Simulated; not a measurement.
# Al2O3: energy over the lattice constants a and c, part 3 of 4

A grid of calculations on Al₂O₃ (R3m, No. 160; 5 atoms in the cell), to see where the energy is lowest and how it rises around there.

DFT PBEsol, scalar-relativistic, plane waves, PAW. Earlier steps stand in the parts before.

## 4. Reference cell

input.yaml

```yaml
crystal:
  lattice:
    - [1.5078859761, 0.8705783742, 5.7745439075]
    - [-1.5078859761, 0.8705783742, 5.7745439075]
    - [0.0, -1.7411567484, 5.7745439075]
  atoms:
    - { symbol: Al, position: [0.8070651802, 0.8070651802, 0.8070651802] }
    - { symbol: Al, position: [0.3067248796, 0.3067248796, 0.3067248796] }
    - { symbol: O, position: [0.9717880947, 0.9717880947, 0.9717880947] }
    - { symbol: O, position: [0.4178820208, 0.4178820208, 0.4178820208] }
    - { symbol: O, position: [0.1935388047, 0.1935388047, 0.1935388047] }
basis:
  ecutwfc: 520.0
kpoints:
  mp_grid: { grid: [9, 9, 9] }
hamiltonian:
  xc: pbesol
scf:
  occupations: { method: gaussian, width: 0.05 }
output:
  forces: true
  stress: true
  eigenvalues: true
  write_density: true
  write_potential: true
  elf: true
  volumetric_format: npy
```

Run with:

```sh
> dft run input.yaml --threads 1 --pin off --max-ram 2048MiB --backend cpu --events-out ev --progress --plain --runs-dir out
```

Log:

```text
Warning: RAYON_NUM_THREADS=1 ignored (pool sized by the plan → 1); use --threads N
basis.fft_grid_basis auto: the FFT boxes are laid along the combinations [[1, -1, 0], [0, 1, 0], [0, -1, 1]] of the cell's own vectors, 3.016, 6.031 and 3.016 Å long. The dense box has 24×45×24 points. Along the cell's own vectors, as sized, it would have 45×45×45, 3.52 times as many. Of the 6 symmetry operations that the crystal satisfies within crystal.symmetry.tolerance (time reversal apart; of a slab, those that keep its plane) the dense box along the cell's own vectors carries 6, and the one as laid loses 4 of those. basis.fft_grid_basis: typed keeps the cell's own vectors: state it where this run's energies or levels are differenced outside the engine with another run's, or held beside a run that keeps those vectors. Those combinations have planes normal to reciprocal vector 3, as the cell's own vectors have. Each planar average written beside output.write_density, output.write_potential has a row for each plane of the box: 24. The volumetric files lie along those combinations, not along the cell's own vectors: a cube or XSF file states them, and fields.json those of NumPy files.
Engine: dft, x86_64-unknown-linux-gnu
Pseudopotentials: kind: paw
Pseudopotential: Al, paw, valence charge 3, recommended cutoff 420 eV (normal), Al.paw
Pseudopotential: O, paw, valence charge 6, recommended cutoff 420 eV (normal), O.paw
Functional definition: PBEsol
  exchange = pbesol_x
  correlation = pbesol_c
Crystal: 5 atoms, lattice volume = 45.483 Å³
Basis set: ecut = 520 eV, 1245 PW (Γ), FFT grids on a1−a2, a2, −a2+a3, exchange–correlation on 48×90×48 points (8 copies of the dense FFT grid, shifted against one another)
Bands: 17, of which v1, the nominal top of the filled ones, is band 12 counted from 1 (11 counted from 0)
Symmetry: 6 space group operations
Space group: R3m (ITA 160), of the structure as read, at distance tolerance 3.6e-5 Å
k-points: 85 of 729 (time reversal used)
Non-local potential: Al, projectors of the file, l = 0: 2, l = 1: 2, l = 2: 1
Non-local potential: O, projectors of the file, l = 0: 2, l = 1: 2, l = 2: 1
PAW form: soft (Blöchl's): semilocal exchange-correlation on the pseudo side does not see the compensation charge
PAW frozen core: Al, regenerated for the run's functional, and the local potential with it (the file was generated under x = pbe(κ = 0.804, μ = 0.2195149727645171), c = pbe(β = 0.06672455060314922))
PAW frozen core: O, regenerated for the run's functional, and the local potential with it (the file was generated under x = pbe(κ = 0.804, μ = 0.2195149727645171), c = pbe(β = 0.06672455060314922))
PAW one-centre angular grid: Al, 110 points (default); XC on 64 Gauss nodes
PAW one-centre angular grid: O, 110 points (default); XC on 64 Gauss nodes
Initial density: superposition of atomic densities (neutral atoms: chi_scale 0, normalization atom), corrected by the library's trained network
Initial wavefunctions: pseudopotential atomic-orbital guess
Functional: x = pbesol(κ = 0.804, μ = 0.12345679012345678), c = pbesol(β = 0.046)
SCF iter   1: F=—  HF=-2738.922406 eV  |F-HF|=—  |Δ(HF+E_count)|=         —  Δρ=1.39e-2  dr2=7.04e-2  ethr=1.77e-3  ⟨swp⟩=6.0  Hψ=8405  notcnv=0
preconditioner: auto → none  [insulator: Δε(μ)=3.944 eV  Ē_g=16.421 eV  σ=0.050 eV  W_gap=1.00  n_scr=10 (ndim 8)  ℏωp=27.0 eV  f_vac=0.000  D(μ)=0.00/eV (n_scr^D=0)  ε∞_Penn≈3.7]
SCF iter   2: F=—  HF=-2738.902291 eV  |F-HF|=—  |Δ(HF+E_count)|=   2.01e-2  Δρ=1.89e-3  dr2=1.47e-3  ethr=2.93e-4  ⟨swp⟩=2.9  Hψ=3334  notcnv=0  defer=81
SCF iter   3: F=—  HF=-2738.902070 eV  |F-HF|=—  |Δ(HF+E_count)|=   2.20e-4  Δρ=7.47e-4  dr2=1.23e-4  ethr=6.11e-6  ⟨swp⟩=2.8  Hψ=2280  notcnv=0  defer=85
SCF iter   4: F=—  HF=-2738.902078 eV  |F-HF|=—  |Δ(HF+E_count)|=   7.07e-6  Δρ=7.42e-5  dr2=2.10e-6  ethr=5.13e-7  ⟨swp⟩=2.0  Hψ=2131  notcnv=0  defer=85
SCF iter   5: F=—  HF=-2738.902057 eV  |F-HF|=—  |Δ(HF+E_count)|=   2.06e-5  Δρ=1.49e-5  dr2=4.59e-8  ethr=8.73e-9  ⟨swp⟩=2.0  Hψ=2126  notcnv=0  defer=85
SCF iter   6: F=-2738.902057 eV  HF=-2738.902057 eV  |F-HF|=1.63e-9  |Δ(HF+E_count)|=   1.07e-8  Δρ=4.22e-6  dr2=4.89e-9  ethr=1.91e-10  ⟨swp⟩=9.2  Hψ=10218  notcnv=0
SCF 1 converged in 6 iterations: F = -2738.902057 eV  dr2 = 4.89e-9
SCF converged after 6 iterations
Free energy (F): -2738.902057 eV
Harris-Foulkes:  -2738.902057 eV  (|F-HF|=1.63e-9)
Internal energy: -2738.902057 eV  (E = F + TS)
E sigma→0 (E₀):  -2738.902057 eV
Fermi energy:    9.643863 eV
--- Per-component energies (eV) ---
  E_band       = 15.018468
  E_kinetic    = 586.292515
  E_local      = -1034.729655  (includes V_loc(G=0)·N_el)
  E_nonlocal   = 164.161247
  E_hartree    = 380.362925
  E_xc         = -301.806970
  E_vxc        = -344.801432  (∫ρ·V_xc dr)
  E_paw        = -1368.519133  (= ΣΔE_a)
  E_vpaw       = -116.632106  (= ΣTr[D̂ρ^β])
  E_aug_tail   = 0.002328  (compensation charges beyond the density's cutoff)
  E_ewald      = -1164.809456
  E_core_change = 0.144142  (= ΣΔE_core)
  E_smearing   = -0.000000  (= −TS)
  E_closure    = 0.000000  (closes the sum)
  Σ components = -2738.902057   (vs F -2738.902057, Δ=0.00e0)
--- Forces (eV/Å), atoms counted from 1 ---
  atom   1  Al     0.00000000     0.00000000     0.00020314
  atom   2  Al     0.00000000    -0.00000000    -0.00166437
  atom   3  O      0.00000000    -0.00000000     0.00060455
  atom   4  O      0.00000000     0.00000000    -0.00081211
  atom   5  O      0.00000000    -0.00000000     0.00165749
  max |Σ_I F_I| component: 1.13e-5 eV/Å
--- Stress (GPa, compression-positive) ---
       -0.000192       0.000000       0.000000
        0.000000      -0.000192       0.000000
        0.000000       0.000000      -0.018739
  P = ⅓ Tr σ = -0.0064 GPa (-0.064 kbar)
--- Band table (eV; the first three rows and the last of 85) ---
  k-point 0: bands = ["-12.0902", "-10.3337", "-9.2079", "2.5701", "3.1545", "3.7572", "3.7572", "5.6917", "5.6917", "6.5810", "6.5810", "7.6080", "11.6797", "15.1012", "15.2619", "19.8919", "19.8919"]
  k-point 1: bands = ["-11.9634", "-10.2651", "-9.1572", "2.2492", "3.0507", "3.6785", "3.7587", "5.4616", "5.5428", "6.1409", "6.5928", "7.4417", "12.3697", "15.4048", "15.6306", "19.4315", "20.1372"]
  k-point 2: bands = ["-11.6156", "-10.0781", "-9.0483", "1.5342", "2.6660", "3.4896", "3.5856", "4.7633", "5.2181", "5.8281", "6.5791", "7.0565", "13.6126", "15.6450", "16.5590", "18.7479", "19.5545"]
  k-point 84: bands = ["-11.7227", "-10.8603", "-8.7503", "1.7117", "3.1950", "3.6563", "4.8217", "5.0625", "5.6455", "6.1580", "6.5087", "6.8382", "13.4084", "14.2733", "15.5960", "19.4538", "20.1826"]
```

Wall time 5.9 s (1 thread of Intel Xeon 6975P-C (Granite Rapids), shared host); peak memory 0.42 GiB.

Axes a, b and c in the maps are those of this run's conventional cell (a, b, c = 3.016, 3.016, 17.324 Å).

Density in a lattice plane of the grid's cell (edges 3.02 and 17.32 Å, at 0.000 of the third edge), which holds Al and O.

Ten even steps from '0' (0.04 e/Å³) to '9' (7.46 e/Å³):
```
620002
000000
000000
000000
000000
000000
000000
000000
000000
000000
310001
720002
000000
000000
000000
930003
100000
000000
000000
410001
```
Columns run along the first of these edges and rows up along the second, over one cell in 6 and 20 even steps from the bottom left corner. Atoms in the plane (fractional): Al at (0.00, 0.81), Al at (0.00, 0.31), O at (0.00, 0.97), O at (0.00, 0.42), O at (0.00, 0.19).

ELF in the same plane.

Ten even steps from '0' (0.02) to '9' (0.83):
```
896069
101410
037773
001110
036763
000100
017971
002320
004640
005950
994049
795059
521312
008880
950105
396069
872127
006960
002620
995059
```
Columns run along the first of these edges and rows up along the second, over one cell in 6 and 20 even steps from the bottom left corner. Atoms in the plane (fractional): Al at (0.00, 0.81), Al at (0.00, 0.31), O at (0.00, 0.97), O at (0.00, 0.42), O at (0.00, 0.19).

Both are smooth fields of the valence electrons: close to the nuclei they are not physical.

Outside the cores ELF peaks at 0.87 on the O–Al line, 0.7 Å from O; 0.86 in the shell around O, 0.7 Å from O.

## 5. Setting up the map

The energy is mapped over the lattice constants a and c of the conventional cell.

First coordinate, lattice constant a (and b): 7 values from 2.805 to 3.227 Å. Second coordinate, lattice constant c: 7 values from 15.94 to 18.71 Å.

Nothing else is relaxed (fractional coordinates fixed). Energies count from the relaxed crystal. Points are written as (first, second).

Of the runs on the grid, 8 are shown in the steps below; the others differ only in the two coordinates.

## 6. Point (2.945 Å, 17.79 Å)

Changes to input.yaml since step 4:

```diff
@@ -2,5 +2,5 @@
   lattice:
-    - [1.5078859761, 0.8705783742, 5.7745439075]
-    - [-1.5078859761, 0.8705783742, 5.7745439075]
-    - [0.0, -1.7411567484, 5.7745439075]
+    - [1.4727, 0.8502637414, 5.9285333333]
+    - [-1.4727, 0.8502637414, 5.9285333333]
+    - [0.0, -1.7005274829, 5.9285333333]
   atoms:
@@ -23,5 +23 @@
   eigenvalues: true
-  write_density: true
-  write_potential: true
-  elf: true
-  volumetric_format: npy
```

Run with:

```sh
> dft run input.yaml --threads 1 --pin off --max-ram 2048MiB --backend cpu --events-out ev --progress --plain --runs-dir out
```

Log, shortened:

```text
Warning: RAYON_NUM_THREADS=1 ignored (pool sized by the plan → 1); use --threads N
[...]
[... 4 set-up lines as earlier in the session ...]
[...]
Crystal: 5 atoms, lattice volume = 44.542 Å³
[...]
  atom   5  O      0.00000000    -0.00000000     0.23417560
[...]
--- Stress (GPa, compression-positive) ---
       13.370826       0.000000       0.000000
        0.000000      13.370826       0.000000
        0.000000       0.000000      -6.336871
  P = ⅓ Tr σ = 6.8016 GPa (68.016 kbar)
--- Band table (eV; the first three rows and the last of 85) ---
  k-point 0: bands = ["-12.2762", "-10.3519", "-8.9897", "2.7676", "2.9970", "3.5625", "3.5625", "6.1895", "6.1895", "7.0449", "7.0449", "7.7822", "12.2006", "15.6377", "15.7998", "20.5861"]
[...]
```

Wall time 4.5 s (1 thread of Intel Xeon 6975P-C (Granite Rapids), shared host); peak memory 0.41 GiB.

Energy on the map's scale: 22 meV/atom.

## 7. Point (3.086 Å, 16.86 Å)

Changes to input.yaml since step 6:

```diff
@@ -2,5 +2,5 @@
   lattice:
-    - [1.4727, 0.8502637414, 5.9285333333]
-    - [-1.4727, 0.8502637414, 5.9285333333]
-    - [0.0, -1.7005274829, 5.9285333333]
+    - [1.54305, 0.8908803329, 5.6205666667]
+    - [-1.54305, 0.8908803329, 5.6205666667]
+    - [0.0, -1.7817606657, 5.6205666667]
   atoms:
```

Run with:

```sh
> dft run input.yaml --threads 1 --pin off --max-ram 2048MiB --backend cpu --events-out ev --progress --plain --runs-dir out
```

Log, shortened:

```text
[...]
SCF converged after 6 iterations
Free energy (F): -2738.806997 eV
[...]
E sigma→0 (E₀):  -2738.806997 eV
Fermi energy:    9.286646 eV
[...]
--- Forces (eV/Å), atoms counted from 1 ---
  atom   1  Al    -0.00000000     0.00000000     0.20665883
  atom   2  Al     0.00000000    -0.00000000    -0.14572456
  atom   3  O      0.00000000    -0.00000000    -0.03073409
[...]
--- Stress (GPa, compression-positive) ---
      -10.325612       0.000000      -0.000000
        0.000000     -10.325612       0.000000
       -0.000000       0.000000       6.109059
  P = ⅓ Tr σ = -4.8474 GPa (-48.474 kbar)
--- Band table (eV; the first three rows and the last of 85) ---
  k-point 0: bands = ["-12.0182", "-10.2253", "-9.4052", "2.3765", "3.2608", "3.9035", "3.9035", "5.2532", "5.2532", "6.1931", "6.1931", "7.4259", "11.1474", "14.6497", "14.8672", "19.2064"]
[...]
```

Wall time 3.3 s (1 thread of Intel Xeon 6975P-C (Granite Rapids), shared host); peak memory 0.41 GiB.

Energy on the map's scale: 19 meV/atom.

## 8. Point (3.227 Å, 18.71 Å)

Changes to input.yaml since step 7:

```diff
@@ -2,5 +2,5 @@
   lattice:
-    - [1.54305, 0.8908803329, 5.6205666667]
-    - [-1.54305, 0.8908803329, 5.6205666667]
-    - [0.0, -1.7817606657, 5.6205666667]
+    - [1.61345, 0.9315257918, 6.2365]
+    - [-1.61345, 0.9315257918, 6.2365]
+    - [0.0, -1.8630515836, 6.2365]
   atoms:
```

Run with:

```sh
> dft run input.yaml --threads 1 --pin off --max-ram 2048MiB --backend cpu --events-out ev --progress --plain --runs-dir out
```

Log, shortened:

```text
[...]
SCF converged after 6 iterations
Free energy (F): -2737.668063 eV
[...]
E sigma→0 (E₀):  -2737.668063 eV
Fermi energy:    6.299057 eV
[...]
--- Forces (eV/Å), atoms counted from 1 ---
  atom   1  Al     0.00000000    -0.00000000     0.02043403
  atom   2  Al     0.00000000     0.00000000     0.06949429
  atom   3  O      0.00000000    -0.00000000     0.02510185
[...]
--- Stress (GPa, compression-positive) ---
      -32.160532       0.000000       0.000000
        0.000000     -32.160532       0.000000
       -0.000000       0.000000     -28.234205
  P = ⅓ Tr σ = -30.8518 GPa (-308.518 kbar)
--- Band table (eV; the first three rows and the last of 85) ---
  k-point 0: bands = ["-13.2820", "-11.8129", "-10.8956", "0.8184", "1.4458", "1.7526", "1.7526", "3.7925", "3.7925", "4.3943", "4.3943", "5.1074", "7.4907", "10.9347", "11.6623", "15.8606"]
[...]
```

Run time: 5.6 s. Hardware: 1 thread of Intel Xeon 6975P-C (Granite Rapids), shared host; peak memory 0.43 GiB.

That is 247 meV/atom from the zero.

## 9. Point (2.945 Å, 15.94 Å)

Changes to input.yaml since step 8:

```diff
@@ -2,5 +2,5 @@
   lattice:
-    - [1.61345, 0.9315257918, 6.2365]
-    - [-1.61345, 0.9315257918, 6.2365]
-    - [0.0, -1.8630515836, 6.2365]
+    - [1.4727, 0.8502637414, 5.3125666667]
+    - [-1.4727, 0.8502637414, 5.3125666667]
+    - [0.0, -1.7005274829, 5.3125666667]
   atoms:
```

Run with:

```sh
> dft run input.yaml --threads 1 --pin off --max-ram 2048MiB --backend cpu --events-out ev --progress --plain --runs-dir out
```

Log, shortened:

```text
[...]
SCF converged after 6 iterations
Free energy (F): -2738.230793 eV
[...]
E sigma→0 (E₀):  -2738.230793 eV
Fermi energy:    11.956741 eV
[...]
--- Forces (eV/Å), atoms counted from 1 ---
  atom   1  Al     0.00000000    -0.00000000     0.23688337
  atom   2  Al     0.00000000     0.00000000    -0.29770315
  atom   3  O     -0.00000000     0.00000000    -0.04345663
[...]
--- Stress (GPa, compression-positive) ---
       29.311573       0.000000       0.000000
        0.000000      29.311573      -0.000000
        0.000000      -0.000000      51.704049
  P = ⅓ Tr σ = 36.7757 GPa (367.757 kbar)
--- Band table (eV; the first three rows and the last of 85) ---
  k-point 0: bands = ["-11.1748", "-8.8690", "-8.0240", "3.8559", "4.7726", "5.5340", "5.5340", "6.7552", "6.7552", "7.9863", "7.9863", "9.4868", "14.4267", "17.4595", "18.1823", "22.2656"]
[...]
```

Wall time 4.4 s (1 thread of Intel Xeon 6975P-C (Granite Rapids), shared host); peak memory 0.4 GiB.

That is 134 meV/atom from the zero.

(Part 3 of 4 ends here.)
